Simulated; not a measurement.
**PtPb3: one candidate structure**

Where does PtPb3 go from the start given, structure listed in a database for this formula (P6_3/mmc, No. 194)?

Computed with an electronic-structure code (DFT r2SCAN, scalar-relativistic, plane waves, PAW, unless a step's input says otherwise).

**1. The structure to begin with**

The structure is hexagonal, space group P6_3/mmc (No. 194). The conventional cell has a = 8.523 Å, b = 8.523 Å, c = 3.886 Å, α = 90.00°, β = 90.00°, γ = 120.00°. Around Pt (site symmetry -6m2) lie 6 Pb at 2.85 Å. Pb (site symmetry mm2) has 2 Pt at 2.85 Å as nearest neighbours.

Structure file:

```xyz
8
Lattice="8.5225 0.0000 0.0000 -4.2613 7.3807 0.0000 0.0000 0.0000 3.8860" Properties=species:S:1:pos:R:3 pbc="T T T"
Pt    0.0000    4.9205    2.9145
Pt    4.2613    2.4602    0.9715
Pb    0.0000    2.8317    0.9715
Pb    1.8090    5.9649    0.9715
Pb   -1.8090    5.9649    0.9715
Pb    4.2613    4.5491    2.9145
Pb    2.4523    1.4158    2.9145
Pb    6.0703    1.4158    2.9145
```

**2. Probe: one point at the start**

Contents of input.yaml:

```yaml
crystal:
  lattice:
    - [8.5225478344, 0.0, 0.0]
    - [-4.2612739172, 7.3807429296, 0.0]
    - [0.0, 0.0, 3.886004]
  atoms:
    - { symbol: Pt, position: [0.33333333, 0.66666667, 0.75] }
    - { symbol: Pt, position: [0.66666667, 0.33333333, 0.25] }
    - { symbol: Pb, position: [0.1918275, 0.383655, 0.25] }
    - { symbol: Pb, position: [0.616345, 0.8081725, 0.25] }
    - { symbol: Pb, position: [0.1918275, 0.8081725, 0.25] }
    - { symbol: Pb, position: [0.8081725, 0.616345, 0.75] }
    - { symbol: Pb, position: [0.383655, 0.1918275, 0.75] }
    - { symbol: Pb, position: [0.8081725, 0.1918275, 0.75] }
basis:
  ecutwfc: 500
kpoints:
  mp_grid: { grid: [3, 3, 6] }
hamiltonian:
  xc: r2scan
scf:
  occupations: { method: gaussian, width: 0.1 }
  lower_state_search: "off"
output:
  forces: true
  stress: true
  eigenvalues: true
```

The run is started by

```bash
$ dft run input.yaml --threads 1 --pin off --max-ram 2560MiB --backend cpu --events-out ev --progress --plain --runs-dir out
```

Output (excerpt; [...] marks lines left out):

```text
Warning: RAYON_NUM_THREADS=1 ignored (pool sized by the plan → 1); use --threads N
[...]
Pseudopotentials: kind: paw
Pseudopotential: Pt, paw, valence charge 18, recommended cutoff 500 eV (meta_gga), Pt.paw
Pseudopotential: Pb, paw, valence charge 14, recommended cutoff 500 eV (meta_gga), Pb.paw
Functional definition: r2SCAN
[...]
Crystal: 8 atoms, lattice volume = 244.440 Å³
Basis set: ecut = 500 eV, 6159 PW (Γ), exchange–correlation on 256×256×120 points (64 copies of the dense FFT grid, shifted against one another)
Bands: 72, of which v1, the nominal top of the filled ones, is band 60 counted from 1 (59 counted from 0)
Symmetry: 24 space group operations
[...]
Entropy (-TS):   -0.020288 eV (-2.536 meV/atom)
Fermi energy:    10.298748 eV
[...]
--- Forces (eV/Å), atoms counted from 1 ---
  atom   1  Pt     0.00000000    -0.00000000     0.00000000
  atom   2  Pt     0.00000000     0.00000000    -0.00000000
  atom   3  Pb     0.00000000     0.16767345    -0.00000000
  atom   4  Pb    -0.14520947    -0.08383672    -0.00000000
  atom   5  Pb     0.14520947    -0.08383672    -0.00000000
  atom   6  Pb     0.00000000    -0.16767345     0.00000000
  atom   7  Pb     0.14520947     0.08383672     0.00000000
  atom   8  Pb    -0.14520947     0.08383672     0.00000000
[...]
--- Stress (GPa, compression-positive) ---
       -1.551290       0.000000       0.000000
        0.000000      -1.551290      -0.000000
        0.000000      -0.000000      -4.378579
  P = ⅓ Tr σ = -2.4937 GPa (-24.937 kbar)
--- Band table (eV; the first three rows and the last of 12) ---
[...]
```

Run time: 36 s. Hardware: 1 thread of Arm Neoverse V1, shared host; peak memory 1.1 GiB.

The probe gives pressure -2.5 GPa, largest force 0.17 eV/Å, gap on this mesh none (metal). By this gap the next run takes a mesh of 6×6×10.

(Continued in part 2 of 3.)
